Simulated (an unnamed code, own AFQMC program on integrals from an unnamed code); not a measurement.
# Ge₂H₂ (triplet): quantum Monte Carlo beside coupled cluster at angle Ge2–Ge1–H3 = 103.7°, cc-pVDZ, part 2 of 2

unnamed code, Gaussian basis, and an in-house AFQMC program on its integrals; all values are calculated; cc-pVDZ, frozen cores. Earlier steps stand in the parts before.

## Step 9: CCSDT(Q) on UHF

Contents of in.yaml:

```yaml
crystal:
  periodic: [false, false, false]
  atoms:
    - {symbol: Ge, position_ang: [0.000000, -0.062489, 1.201709]}
    - {symbol: Ge, position_ang: [0.000000, 0.062489, -1.201709]}
    - {symbol: H, position_ang: [0.000000, 1.452439, 1.654456]}
    - {symbol: H, position_ang: [0.000000, -1.452439, -1.654456]}
basis:
  gaussian: {orbitals: cc-pVDZ}
magnetization: {spin_polarized: true, initial_magnetization: 2}
correlation: {method: ccsdt_q, electrons: outside_noble_gas}
```

On the command line:

```bash
> dft run in.yaml --threads 1 --pin off --events-out ev --progress --plain --max-ram 1382MiB
```

Log:

```text
Functional definition: HF
  name "HF"
  cite "Fock, Z. Phys. 61, 126 (1930) doi:10.1007/BF01340294"
  parent pbe
  exchange = exact_x
  correlation = 0
1288 factors; integrals over basis functions are off by at most 1.3e-7 eV
mean field evaluation 1: about -112974.8328 eV, gradient 6.3e0 eV
mean field evaluation 2: about -112974.8536 eV, gradient 6.4e0 eV
mean field evaluation 4: about -112975.4748 eV, gradient 7.8e-1 eV
mean field evaluation 8: about -112975.4911 eV, gradient 8.4e-4 eV
mean field evaluation 16: about -112975.4869 eV, gradient 3.7e-1 eV
mean field evaluation 32: about -112975.4907 eV, gradient 6.2e-2 eV
mean field evaluation 64: about -112973.3935 eV, gradient 9.5e-1 eV
mean field evaluation 96: about -112972.3199 eV, gradient 7.4e-3 eV
mean field evaluation 128: about -112973.4251 eV, gradient 2.9e-3 eV
mean field evaluation 160: about -112973.3989 eV, gradient 9.6e-2 eV
mean field -112975.49112555 eV, -4151.7727213256 hartree, gradient 2.2e-6 eV, S^2 2.044855; 8 other end points of the search recorded, 0 dependent functions left out
determinant -112975.49112555 eV, -4151.7727213256 hartree, with singles and doubles -112980.45040056 eV, -4151.9549713209 hartree
determinant -112973.66908092 eV, -4151.7057624207 hartree, with singles and doubles -112978.65246303 eV, -4151.8888983353 hartree
determinant -112973.42511996 eV, -4151.6967970205 hartree, with singles and doubles -112978.59605574 eV, -4151.8868254056 hartree
determinant -112972.64732185 eV, -4151.6682134673 hartree, with singles and doubles -112978.06849489 eV, -4151.8674379020 hartree
determinant -112972.31992355 eV, -4151.6561818015 hartree, with singles and doubles -112978.03236184 eV, -4151.8661100369 hartree
28 core orbitals not correlated: weight in the atoms' cores, before any rotation towards them, 1.000 or more for the frozen orbitals, at most 0.000 for the correlated occupied ones
reference -112975.49112555 eV, -4151.7727213256 hartree; 6, 4 occupied and 30, 32 virtual orbitals, 1288 factors
second order -3.95064466 eV of doubles, -0.00000000 eV of singles
cycle   1  -4.63152670 eV  change   -6.8e-1 eV  update   9.2e-2
cycle   2  -5.07455679 eV  change   -4.4e-1 eV  update   4.6e-2
cycle   3  -5.18804451 eV  change   -1.1e-1 eV  update   2.3e-2
cycle   4  -5.18748511 eV  change    5.6e-4 eV  update   1.1e-2
cycle   5  -5.19492544 eV  change   -7.4e-3 eV  update   5.0e-3
cycle   6  -5.19423332 eV  change    6.9e-4 eV  update   2.8e-3
cycle   7  -5.19421889 eV  change    1.4e-5 eV  update   1.1e-3
cycle   8  -5.19532615 eV  change   -1.1e-3 eV  update   5.2e-4
cycle   9  -5.19519628 eV  change    1.3e-4 eV  update   2.2e-4
cycle  10  -5.19495496 eV  change    2.4e-4 eV  update   1.0e-4
cycle  11  -5.19501119 eV  change   -5.6e-5 eV  update   4.5e-5
cycle  12  -5.19504207 eV  change   -3.1e-5 eV  update   2.2e-5
cycle  13  -5.19506588 eV  change   -2.4e-5 eV  update   8.4e-6
cycle  14  -5.19506292 eV  change    3.0e-6 eV  update   4.0e-6
cycle  15  -5.19505712 eV  change    5.8e-6 eV  update   1.8e-6
cycle  16  -5.19505616 eV  change    9.6e-7 eV  update   8.3e-7
perturbative correction -0.01275668 eV, -0.0004687994 hartree
Total energy: -112980.69893839 eV, -4151.9641049177 hartree
```

It took 19 s on 1 thread of Arm Neoverse V2, shared host; peak memory 0.29 GiB.

From the report: ⟨S²⟩ of the determinant 2.045 (pure triplet: 2.00); correlation -5.2078 eV; T1 0.026; largest double amplitude 0.16.

## Step 10: Phaseless AFQMC, CISD trial on UHF

It reads the integrals that the CCSD(T) run on this determinant wrote.

On the command line:

```bash
> afqmc ham --method phaseless --trial cisd --walkers 60 --populations 1 --least-time 40 --time-step 0.005 --steps-per-block 50 --equilibration-blocks 28 --max-blocks 300 --target-error 0.00038 --factor-cut 1e-05 --start spin_pure --seed 2827 --release-times 0.24,0.51,0.99,1.62,2.4 --release-step 0.03 --release-every 4 --taylor-order 6
```

Log:

```text
orbitals 36  electrons 6 4  factors 296 of 742
reference energy -4151.77271665 Eh
CCSD correlation -0.18224879 Eh in 12 cycles, weight of the determinant in the CISD state 0.8560
energy of the start -4151.953443 Eh
 block  time / (1/Eh)  mean weight  energy / Eh
     1     0.250  1.0021  -4151.951455
     2     0.500  0.9989  -4151.952222
     3     0.750  0.9980  -4151.953698
     4     1.000  0.9997  -4151.954572
     5     1.250  0.9996  -4151.953480
     6     1.500  1.0021  -4151.954860
     7     1.750  1.0008  -4151.957432
     8     2.000  0.9997  -4151.958215
     9     2.250  0.9997  -4151.958754
    10     2.500  1.0010  -4151.962174
    17     4.250  1.0010  -4151.964159
    25     6.250  1.0005  -4151.966828
    33     8.250  0.9990  -4151.964018
    41    10.250  0.9997  -4151.965976
    49    12.250  0.9992  -4151.961767
    57    14.250  1.0001  -4151.961485
    65    16.250  0.9997  -4151.964019
    73    18.250  0.9997  -4151.961726
    81    20.250  1.0008  -4151.972950
    89    22.250  0.9998  -4151.960454
    97    24.250  1.0000  -4151.962720
   105    26.250  0.9982  -4151.965844
   113    28.250  1.0008  -4151.972588
   121    30.250  0.9999  -4151.963910
   129    32.250  0.9998  -4151.960072
   137    34.250  0.9993  -4151.966025
   145    36.250  1.0004  -4151.960255
   153    38.250  1.0006  -4151.962912
   161    40.250  1.0008  -4151.961795
   169    42.250  1.0003  -4151.965097
   177    44.250  1.0009  -4151.960594
   185    46.250  0.9985  -4151.962427
   193    48.250  0.9980  -4151.959152
   201    50.250  0.9995  -4151.960884
   209    52.250  1.0004  -4151.961610
   217    54.250  0.9992  -4151.962232
   225    56.250  0.9998  -4151.967970
   233    58.250  0.9993  -4151.959987
   241    60.250  1.0012  -4151.957244
   249    62.250  1.0000  -4151.959248
   257    64.250  1.0003  -4151.959382
   265    66.250  0.9994  -4151.961693
   273    68.250  1.0014  -4151.957911
   281    70.250  0.9993  -4151.959635
   289    72.250  0.9975  -4151.967395
   297    74.250  1.0012  -4151.964275
   305    76.250  0.9993  -4151.966484
   313    78.250  0.9990  -4151.958919
   321    80.250  0.9993  -4151.959375
blocks merged  error / Eh  count
     1  0.000189  300
     2  0.000247  150
     4  0.000315  75
     8  0.000396  37
    16  0.000478  18
    32  0.000457  9
released: time / (1/Eh)  energy / Eh  error  mean overlap
  0.24  -4151.963386  0.000406  1.0026
  0.51  -4151.963140  0.000381  1.0068
  0.99  -4151.963329  0.000274  1.0113
  1.62  -4151.963581  0.000365  1.0166
  2.40  -4151.964236  0.000423  0.9947
energy -4151.962994 +/- 0.000478 Eh
```

Energy -112980.6687 ± 0.0130 eV. Caveats: constraint bias not in the error.

## Step 11: Phaseless AFQMC, single-determinant trial on UHF

It reads the integrals that the CCSD(T) run on this determinant wrote.

On the command line:

```bash
> afqmc ham --method phaseless --trial hf --walkers 120 --populations 1 --least-time 40 --time-step 0.005 --steps-per-block 20 --equilibration-blocks 112 --max-blocks 600 --target-error 0.00114 --factor-cut 1e-05 --start spin_pure --seed 7834 --taylor-order 6
```

Log:

```text
orbitals 36  electrons 6 4  factors 296 of 742
reference energy -4151.77271665 Eh
CCSD correlation -0.18224879 Eh in 12 cycles, weight of the determinant in the CISD state 0.8560
energy of the start -4151.773327 Eh
 block  time / (1/Eh)  mean weight  energy / Eh
     1     0.100  1.0004  -4151.797294
     2     0.200  1.0011  -4151.817645
     3     0.300  1.0003  -4151.834592
     4     0.400  1.0009  -4151.846662
     5     0.500  1.0005  -4151.865384
     6     0.600  1.0009  -4151.878501
     7     0.700  1.0002  -4151.890729
     8     0.800  1.0000  -4151.897657
     9     0.900  0.9996  -4151.898374
    10     1.000  1.0004  -4151.907426
    18     1.800  1.0007  -4151.936405
    35     3.500  0.9998  -4151.961652
    52     5.200  1.0003  -4151.951696
    69     6.900  1.0006  -4151.944881
    86     8.600  1.0006  -4151.955729
   103    10.300  0.9990  -4151.953792
   120    12.000  1.0003  -4151.947982
   137    13.700  1.0008  -4151.950814
   154    15.400  0.9996  -4151.950701
   171    17.100  0.9997  -4151.952245
   188    18.800  0.9983  -4151.951444
   205    20.500  1.0003  -4151.964713
   222    22.200  0.9991  -4151.960097
   239    23.900  0.9999  -4151.952860
   256    25.600  0.9992  -4151.943315
   273    27.300  0.9995  -4151.960199
   290    29.000  0.9998  -4151.959597
   307    30.700  1.0005  -4151.965102
   324    32.400  1.0002  -4151.953603
   341    34.100  0.9991  -4151.947967
   358    35.800  0.9994  -4151.961676
   375    37.500  0.9997  -4151.965809
   392    39.200  0.9997  -4151.976858
   409    40.900  1.0001  -4151.965813
   426    42.600  0.9990  -4151.958627
   443    44.300  1.0005  -4151.950667
   460    46.000  1.0000  -4151.963398
   477    47.700  0.9997  -4151.960168
   494    49.400  0.9991  -4151.944388
   511    51.100  1.0013  -4151.959984
   528    52.800  1.0003  -4151.976623
   545    54.500  1.0006  -4151.954197
   562    56.200  1.0009  -4151.951166
   579    57.900  1.0001  -4151.967203
   596    59.600  1.0018  -4151.952365
   613    61.300  1.0007  -4151.947823
   630    63.000  1.0001  -4151.973170
   647    64.700  0.9999  -4151.937500
   664    66.400  1.0020  -4151.960064
   681    68.100  1.0002  -4151.970382
   698    69.800  0.9998  -4151.959153
blocks merged  error / Eh  count
     1  0.000437  600
     2  0.000590  300
     4  0.000781  150
     8  0.001002  75
    16  0.001207  37
    32  0.001166  18
    64  0.000767  9
energy -4151.956783 +/- 0.001207 Eh
```

Hardware: 1 thread of Arm Neoverse V2, shared host.

Energy -112980.4997 ± 0.0329 eV. Caveats: constraint bias not in the error.

## Step 12: Free-projection AFQMC, CISD trial on UHF

It reads the integrals that the CCSD(T) run on this determinant wrote.

On the command line:

```bash
> afqmc ham --method free --trial cisd --walkers 60 --time-step 0.03 --max-blocks 80 --target-error 0.00038 --factor-cut 1e-05 --seed 8440 --times 0,0.21,0.42,0.81,1.2,1.8,2.4,3 --taylor-order 8
```

Log:

```text
orbitals 36  electrons 6 4  factors 296 of 742
reference energy -4151.77271665 Eh
CCSD correlation -0.18224879 Eh in 12 cycles, weight of the determinant in the CISD state 0.8560
repeat  energy at the last time / Eh  error
    10  -4151.963380  0.000970
    20  -4151.963394  0.000690
    30  -4151.963274  0.000529
    40  -4151.963409  0.000457
    50  -4151.963301  0.000400
    60  -4151.963213  0.000364
time / (1/Eh)  energy / Eh  error  mean overlap
  0.00  -4151.955037  0.000135  1.1678
  0.21  -4151.957625  0.000168  1.1625
  0.42  -4151.959379  0.000173  1.1605
  0.81  -4151.961199  0.000191  1.1657
  1.20  -4151.961850  0.000241  1.1811
  1.80  -4151.962945  0.000295  1.1858
  2.40  -4151.962986  0.000386  1.2126
  3.00  -4151.963197  0.000357  1.2300
energy -4151.963197 +/- 0.000357 Eh
```

Energy -112980.6742 ± 0.0097 eV. Caveats: remainder of the start not in the error.

## Step 13: All levels side by side

On the UHF determinant, counted from CCSDT(Q) (a yardstick, not exact):

```
                                                             level   energy (eV)  from CCSDT(Q) (kJ/mol)  statistical error (kJ/mol)
                                                                HF  -112975.4910                  +502.5                                     
                                                               MP2  -112979.4416                  +121.3                                     
                                                              CCSD  -112980.4502                   +24.0                                     
                                                           CCSD(T)  -112980.6410                    +5.6                                     
                                                          CCSDT(Q)  -112980.6989                     0.0                                     
               Phaseless AFQMC, CISD trial, step 0.005, 60 walkers  -112980.6687                    +2.9                         1.3
Phaseless AFQMC, single-determinant trial, step 0.005, 120 walkers  -112980.4997                   +19.2                         3.2
          Free-projection AFQMC, CISD trial, step 0.03, 60 walkers  -112980.6742                    +2.4                         0.9
```

The functionals' totals stand on their own zeros and serve differences with other points: PBE -113048.184 eV; r2SCAN -113064.656 eV; PBE0 -113051.024 eV; B3LYP -113067.958 eV; wB97M-V -113058.758 eV; B2PLYP -113042.422 eV.

## Step 14: Results

The summary covers parts 1 to 2.

| quantity | value |
| --- | --- |
| CCSD(T) on UHF from CCSDT(Q) | +5.6 kJ/mol |
| Phaseless AFQMC, CISD trial on UHF from CCSDT(Q) | +2.9 ± 1.3 kJ/mol |
| Phaseless AFQMC, single-determinant trial on UHF from CCSDT(Q) | +19.2 ± 3.2 kJ/mol |
| Free-projection AFQMC, CISD trial on UHF from CCSDT(Q) | +2.4 ± 0.9 kJ/mol |

On UHF the phaseless walk with the CISD trial lies +2.9 kJ/mol from CCSDT(Q), within three error bars. A single-determinant trial moves the result by +16.3 kJ/mol. Free projection has no constraint; at the last time it gives +2.4 ± 0.9 kJ/mol, and from a start that isn't spin pure other spins can mix in. Error bars are statistical and leave out the constraint, the time step and what remains of the start.
